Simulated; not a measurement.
# GaLi+ (doublet): PBE, BLYP, r2SCAN, B97M-V, PBE0, B3LYP, wB97M-V, B2PLYP over vertical gaps between states, def2-QZVPP

How well do these functionals follow the top wave-function level for GaLi+ (doublet) over vertical gaps between states?

The runs use an electronic-structure code, Gaussian basis; def2-QZVPP, all electrons in the functionals, frozen cores in the correlation of double hybrids and RPA.

Plan: PBE, BLYP, r2SCAN, B97M-V, PBE0, B3LYP, wB97M-V, B2PLYP, at charge 1, doublet; charge 1, quartet.

4 further runs of the same task are left out: 4 set aside as unsound or not needed.

## 1. What is computed

The geometry is a PBE0/def2-TZVP stationary point (not a proven minimum). No spin-orbit coupling is included. The filled d shell of Ga may be among the frozen orbitals whatever the setting's name suggests; the logs give the count.

2 atoms, charge 1, spin multiplicity 2.

Atoms are counted from 1 here; the program's logs count them from 0.

No contacts short enough for the rule that draws bonds.

Coordinates:

```xyz
2
charge 1, multiplicity 2
Ga    0.00000    0.00000    0.00000
Li    0.00000    0.00000    3.04640
```

No dispersion term is added; B97M-V, wB97M-V hold VV10 nonlocal correlation. B3LYP takes the VWN-RPA correlation.

The geometry shown and the zero of energy belong to the point charge 1, doublet. The yardstick, RCCSD(T), and other wave-function levels (R restricted, U unrestricted, valence and pair active spaces) come from earlier runs.

## 2. PBE, charge 1, doublet

Input file in.yaml:

```yaml
crystal:
  periodic: [false, false, false]
  atoms:
    - {symbol: Ga, position_ang: [0.000000, 0.000000, 0.000000]}
    - {symbol: Li, position_ang: [0.000000, 0.000000, 3.046400]}
basis:
  gaussian: {orbitals: "def2-QZVPP.json"}
total_charge: 1
magnetization: {spin_polarized: true, initial_magnetization: 1}
hamiltonian: {xc: {name: PBE}}
output: {orbitals: {seedname: orbitals}}
```

Run with:

```console
dft run in.yaml --threads 1 --pin off --events-out ev --progress --plain --max-ram 2393MiB
```

Log:

```text
Functional definition: PBE
  name "PBE"
  cite "Perdew, Burke & Ernzerhof, Phys. Rev. Lett. 77, 3865 (1996) doi:10.1103/PhysRevLett.77.3865"
  parent pbe
  parameter kappa = 0.804
  parameter beta = 0.06672455060314922
  exchange = pbe_x(kappa = kappa, mu = beta*pi^2/3)
  correlation = pbe_c(beta = beta)
676 factors; their error is unknown
mean field evaluation 1: about -52568.1892 eV, gradient 8.5e0 eV
mean field evaluation 2: about -52568.6139 eV, gradient 4.1e0 eV
mean field evaluation 4: about -52568.7784 eV, gradient 3.4e-1 eV
mean field evaluation 8: about -52568.7603 eV, gradient 3.1e-2 eV
mean field evaluation 16: about -52567.6720 eV, gradient 8.5e-2 eV
mean field -52568.76032571 eV, -1931.8663095845 hartree, gradient 6.6e-5 eV, S^2 0.752670; 3 other end points of the search recorded, 0 dependent functions left out
reference -52568.76038442 eV, -1931.8663117417 hartree; 17, 16 occupied and 107, 108 virtual orbitals, 676 factors
Total energy: -52568.76038442 eV, -1931.8663117417 hartree
```

Run time: 4.9 s. Hardware: 1 thread of Arm Neoverse V2, shared host.

From the report: ⟨S²⟩ of the determinant 0.753 (pure doublet: 0.75).

## 3. PBE, charge 1, quartet

Edit in.yaml of step 2 so:

```diff
@@ -8,3 +8,3 @@
 total_charge: 1
-magnetization: {spin_polarized: true, initial_magnetization: 1}
+magnetization: {spin_polarized: true, initial_magnetization: 3}
 hamiltonian: {xc: {name: PBE}}
```

Launched as before.

Log:

```text
Functional definition: PBE
  name "PBE"
  cite "Perdew, Burke & Ernzerhof, Phys. Rev. Lett. 77, 3865 (1996) doi:10.1103/PhysRevLett.77.3865"
  parent pbe
  parameter kappa = 0.804
  parameter beta = 0.06672455060314922
  exchange = pbe_x(kappa = kappa, mu = beta*pi^2/3)
  correlation = pbe_c(beta = beta)
676 factors; their error is unknown
mean field evaluation 1: about -52563.2093 eV, gradient 8.6e0 eV
mean field evaluation 2: about -52563.4439 eV, gradient 7.7e0 eV
mean field evaluation 4: about -52563.5811 eV, gradient 5.3e-1 eV
mean field evaluation 8: about -52563.5637 eV, gradient 1.6e-1 eV
mean field evaluation 16: about -52562.4813 eV, gradient 3.2e0 eV
mean field evaluation 32: about -52563.0710 eV, gradient 1.5e0 eV
mean field -52563.56369891 eV, -1931.6753370720 hartree, gradient 1.4e-5 eV, S^2 3.751366; 4 other end points of the search recorded, 0 dependent functions left out
reference -52563.56375092 eV, -1931.6753389833 hartree; 18, 15 occupied and 106, 109 virtual orbitals, 676 factors
Total energy: -52563.56375092 eV, -1931.6753389833 hartree
```

Run time: 7 s. Hardware: 1 thread of Arm Neoverse V2, shared host.

From the report: ⟨S²⟩ of the determinant 3.751 (pure quartet: 3.75).

From charge 1, doublet: +501.4 kJ/mol.

## 4. BLYP, charge 1, doublet

Edit in.yaml of step 3 so:

```diff
@@ -8,4 +8,3 @@
 total_charge: 1
-magnetization: {spin_polarized: true, initial_magnetization: 3}
-hamiltonian: {xc: {name: PBE}}
-output: {orbitals: {seedname: orbitals}}
+magnetization: {spin_polarized: true, initial_magnetization: 1}
+hamiltonian: {xc: {name: BLYP}}
```

Launched as before.

Log:

```text
Functional definition: BLYP
  name "BLYP"
  cite "Becke, Phys. Rev. A 38, 3098 (1988) doi:10.1103/PhysRevA.38.3098"
  cite "Lee, Yang & Parr, Phys. Rev. B 37, 785 (1988) doi:10.1103/PhysRevB.37.785"
  parameter beta = 0.0042
  parameter a = 0.04918
  parameter b = 0.132
  parameter c = 0.2533
  parameter d = 0.349
  exchange = b88_x(beta = beta)
  correlation = lyp_c(a = a, b = b, c = c, d = d)
676 factors; their error is unknown
mean field evaluation 1: about -52578.8576 eV, gradient 9.4e0 eV
mean field evaluation 2: about -52579.2920 eV, gradient 5.6e0 eV
mean field evaluation 4: about -52579.5393 eV, gradient 5.7e-1 eV
mean field evaluation 8: about -52579.5211 eV, gradient 3.9e-2 eV
mean field evaluation 16: about -52578.3278 eV, gradient 3.5e0 eV
mean field -52579.52108936 eV, -1932.2617603544 hartree, gradient 1.2e-5 eV, S^2 0.751886; 3 other end points of the search recorded, 0 dependent functions left out
reference -52579.52139437 eV, -1932.2617715634 hartree; 17, 16 occupied and 107, 108 virtual orbitals, 676 factors
Total energy: -52579.52139437 eV, -1932.2617715634 hartree
```

Wall time 6.5 s (1 thread of Arm Neoverse V2, shared host).

From the report: ⟨S²⟩ of the determinant 0.752 (pure doublet: 0.75).

## 5. BLYP, charge 1, quartet

Edit in.yaml of step 4 so:

```diff
@@ -8,3 +8,3 @@
 total_charge: 1
-magnetization: {spin_polarized: true, initial_magnetization: 1}
+magnetization: {spin_polarized: true, initial_magnetization: 3}
 hamiltonian: {xc: {name: BLYP}}
```

Same command.

Log:

```text
Functional definition: BLYP
  name "BLYP"
  cite "Becke, Phys. Rev. A 38, 3098 (1988) doi:10.1103/PhysRevA.38.3098"
  cite "Lee, Yang & Parr, Phys. Rev. B 37, 785 (1988) doi:10.1103/PhysRevB.37.785"
  parameter beta = 0.0042
  parameter a = 0.04918
  parameter b = 0.132
  parameter c = 0.2533
  parameter d = 0.349
  exchange = b88_x(beta = beta)
  correlation = lyp_c(a = a, b = b, c = c, d = d)
676 factors; their error is unknown
mean field evaluation 1: about -52573.5334 eV, gradient 9.7e0 eV
mean field evaluation 2: about -52573.7489 eV, gradient 1.0e1 eV
mean field evaluation 4: about -52573.9694 eV, gradient 5.5e-1 eV
mean field evaluation 8: about -52573.9518 eV, gradient 1.6e-1 eV
mean field evaluation 16: about -52572.8598 eV, gradient 3.2e0 eV
mean field evaluation 32: about -52573.4597 eV, gradient 1.5e0 eV
mean field -52573.95185769 eV, -1932.0570948656 hartree, gradient 2.4e-5 eV, S^2 3.750845; 4 other end points of the search recorded, 0 dependent functions left out
reference -52573.95216164 eV, -1932.0571060354 hartree; 18, 15 occupied and 106, 109 virtual orbitals, 676 factors
Total energy: -52573.95216164 eV, -1932.0571060354 hartree
```

Run time: 8 s. Hardware: 1 thread of Arm Neoverse V2, shared host.

From the report: ⟨S²⟩ of the determinant 3.751 (pure quartet: 3.75).

From charge 1, doublet: +537.3 kJ/mol.

## 6. r2SCAN, charge 1, doublet

Edit in.yaml of step 5 so:

```diff
@@ -8,3 +8,3 @@
 total_charge: 1
-magnetization: {spin_polarized: true, initial_magnetization: 3}
-hamiltonian: {xc: {name: BLYP}}
+magnetization: {spin_polarized: true, initial_magnetization: 1}
+hamiltonian: {xc: {name: r2SCAN}}
```

Launched as before.

Log:

```text
Functional definition: r2SCAN
  name "r2SCAN"
  cite "Furness, Kaplan, Ning, Perdew & Sun, J. Phys. Chem. Lett. 11, 8208 (2020) doi:10.1021/acs.jpclett.0c02405"
  cite "Furness, Kaplan, Ning, Perdew & Sun, J. Phys. Chem. Lett. 11, 9248 (2020) doi:10.1021/acs.jpclett.0c03077"
  parent r2scan
  parameter k0 = 0.174
  parameter k1 = 0.065
  parameter a1 = 4.9479
  exchange = r2scan_x(k0 = k0, k1 = k1, a1 = a1)
  correlation = r2scan_c
676 factors; their error is unknown
mean field evaluation 1: about -52576.2415 eV, gradient 7.0e0 eV
mean field evaluation 2: about -52576.6091 eV, gradient 7.3e0 eV
mean field evaluation 4: about -52576.7325 eV, gradient 2.2e-1 eV
mean field evaluation 8: about -52576.7122 eV, gradient 1.5e-2 eV
mean field evaluation 16: about -52575.7064 eV, gradient 7.1e0 eV
mean field -52576.71215821 eV, -1932.1585340389 hartree, gradient 3.2e-5 eV, S^2 0.759005; 1 other end points of the search recorded, 0 dependent functions left out
reference -52576.71218139 eV, -1932.1585348904 hartree; 17, 16 occupied and 107, 108 virtual orbitals, 676 factors
Total energy: -52576.71218139 eV, -1932.1585348904 hartree
```

Run time: 7 s. Hardware: 1 thread of Arm Neoverse V2, shared host.

From the report: ⟨S²⟩ of the determinant 0.759 (pure doublet: 0.75).

## 7. r2SCAN, charge 1, quartet

Edit in.yaml of step 6 so:

```diff
@@ -8,3 +8,3 @@
 total_charge: 1
-magnetization: {spin_polarized: true, initial_magnetization: 1}
+magnetization: {spin_polarized: true, initial_magnetization: 3}
 hamiltonian: {xc: {name: r2SCAN}}
```

Launched as before.

Log, cut to the lines that bear on the results:

```text
Functional definition: r2SCAN
  name "r2SCAN"
  cite "Furness, Kaplan, Ning, Perdew & Sun, J. Phys. Chem. Lett. 11, 8208 (2020) doi:10.1021/acs.jpclett.0c02405"
  cite "Furness, Kaplan, Ning, Perdew & Sun, J. Phys. Chem. Lett. 11, 9248 (2020) doi:10.1021/acs.jpclett.0c03077"
  parent r2scan
[...]
676 factors; their error is unknown
[...]
mean field -52571.99471570 eV, -1931.9851712240 hartree, gradient 3.3e-5 eV, S^2 3.752586; 5 other end points of the search recorded, 0 dependent functions left out
reference -52571.99473589 eV, -1931.9851719661 hartree; 18, 15 occupied and 106, 109 virtual orbitals, 676 factors
Total energy: -52571.99473589 eV, -1931.9851719661 hartree
```

It took 17 s on 1 thread of Arm Neoverse V2, shared host.

From the report: ⟨S²⟩ of the determinant 3.753 (pure quartet: 3.75).

From charge 1, doublet: +455.2 kJ/mol.

## 8. B97M-V, charge 1, doublet

Edit in.yaml of step 7 so:

```diff
@@ -8,3 +8,3 @@
 total_charge: 1
-magnetization: {spin_polarized: true, initial_magnetization: 3}
-hamiltonian: {xc: {name: r2SCAN}}
+magnetization: {spin_polarized: true, initial_magnetization: 1}
+hamiltonian: {xc: {name: B97M-V}}
```

The command is unchanged.

Log, cut to the lines that bear on the results:

```text
Functional definition: B97M-V
  name "B97M-V"
  cite "Mardirossian & Head-Gordon, J. Chem. Phys. 142, 074111 (2015) doi:10.1063/1.4907719"
  cite "Becke, J. Chem. Phys. 107, 8554 (1997) doi:10.1063/1.475007"
  cite "Vydrov & Van Voorhis, J. Chem. Phys. 133, 244103 (2010) doi:10.1063/1.3521275"
  # Of w^i u^j: cxij and so on, Table III.
[...]
  gx(w, u) = cx00 + cx01*u + cx02*u^2 + (cx10 + cx11*u)*w
  gss(w, u) = css00 + css02*u^2 + css10*w + (css32*w^3 + css42*w^4)*u^2
  gos(w, u) = cos00 + cos01*u + cos03*u^3 + cos10*w + cos32*w^3*u^2
[...]
      + integral(e_c_pw_mod_opposite_spin*gos(b97_w_opposite, b97_u_opposite)) + vv10(b, c)
676 factors; their error is unknown
[...]
mean field -52567.70449851 eV, -1931.8275086504 hartree, gradient 2.1e-5 eV, S^2 0.751756; 4 other end points of the search recorded, 0 dependent functions left out
reference -52567.70457591 eV, -1931.8275114949 hartree; 17, 16 occupied and 107, 108 virtual orbitals, 676 factors
Total energy: -52567.70457591 eV, -1931.8275114949 hartree
```

Run time: 19 s. Hardware: 1 thread of Arm Neoverse V2, shared host; peak memory 0.3 GiB.

From the report: ⟨S²⟩ of the determinant 0.752 (pure doublet: 0.75).

## 9. B97M-V, charge 1, quartet

Edit in.yaml of step 8 so:

```diff
@@ -8,3 +8,3 @@
 total_charge: 1
-magnetization: {spin_polarized: true, initial_magnetization: 1}
+magnetization: {spin_polarized: true, initial_magnetization: 3}
 hamiltonian: {xc: {name: B97M-V}}
```

The command is unchanged.

Log, cut to the lines that bear on the results:

```text
Functional definition: B97M-V
  name "B97M-V"
  cite "Mardirossian & Head-Gordon, J. Chem. Phys. 142, 074111 (2015) doi:10.1063/1.4907719"
  cite "Becke, J. Chem. Phys. 107, 8554 (1997) doi:10.1063/1.475007"
  cite "Vydrov & Van Voorhis, J. Chem. Phys. 133, 244103 (2010) doi:10.1063/1.3521275"
  # Of w^i u^j: cxij and so on, Table III.
[...]
  gx(w, u) = cx00 + cx01*u + cx02*u^2 + (cx10 + cx11*u)*w
  gss(w, u) = css00 + css02*u^2 + css10*w + (css32*w^3 + css42*w^4)*u^2
  gos(w, u) = cos00 + cos01*u + cos03*u^3 + cos10*w + cos32*w^3*u^2
[...]
      + integral(e_c_pw_mod_opposite_spin*gos(b97_w_opposite, b97_u_opposite)) + vv10(b, c)
676 factors; their error is unknown
[...]
mean field -52562.35798929 eV, -1931.6310280604 hartree, gradient 9.3e-6 eV, S^2 3.751893; 7 other end points of the search recorded, 0 dependent functions left out
reference -52562.35805921 eV, -1931.6310306301 hartree; 18, 15 occupied and 106, 109 virtual orbitals, 676 factors
Total energy: -52562.35805921 eV, -1931.6310306301 hartree
```

Run time: 30 s. Hardware: 1 thread of Arm Neoverse V2, shared host; peak memory 0.3 GiB.

From the report: ⟨S²⟩ of the determinant 3.752 (pure quartet: 3.75).

From charge 1, doublet: +515.9 kJ/mol.

(Part 1 of 2 ends here.)
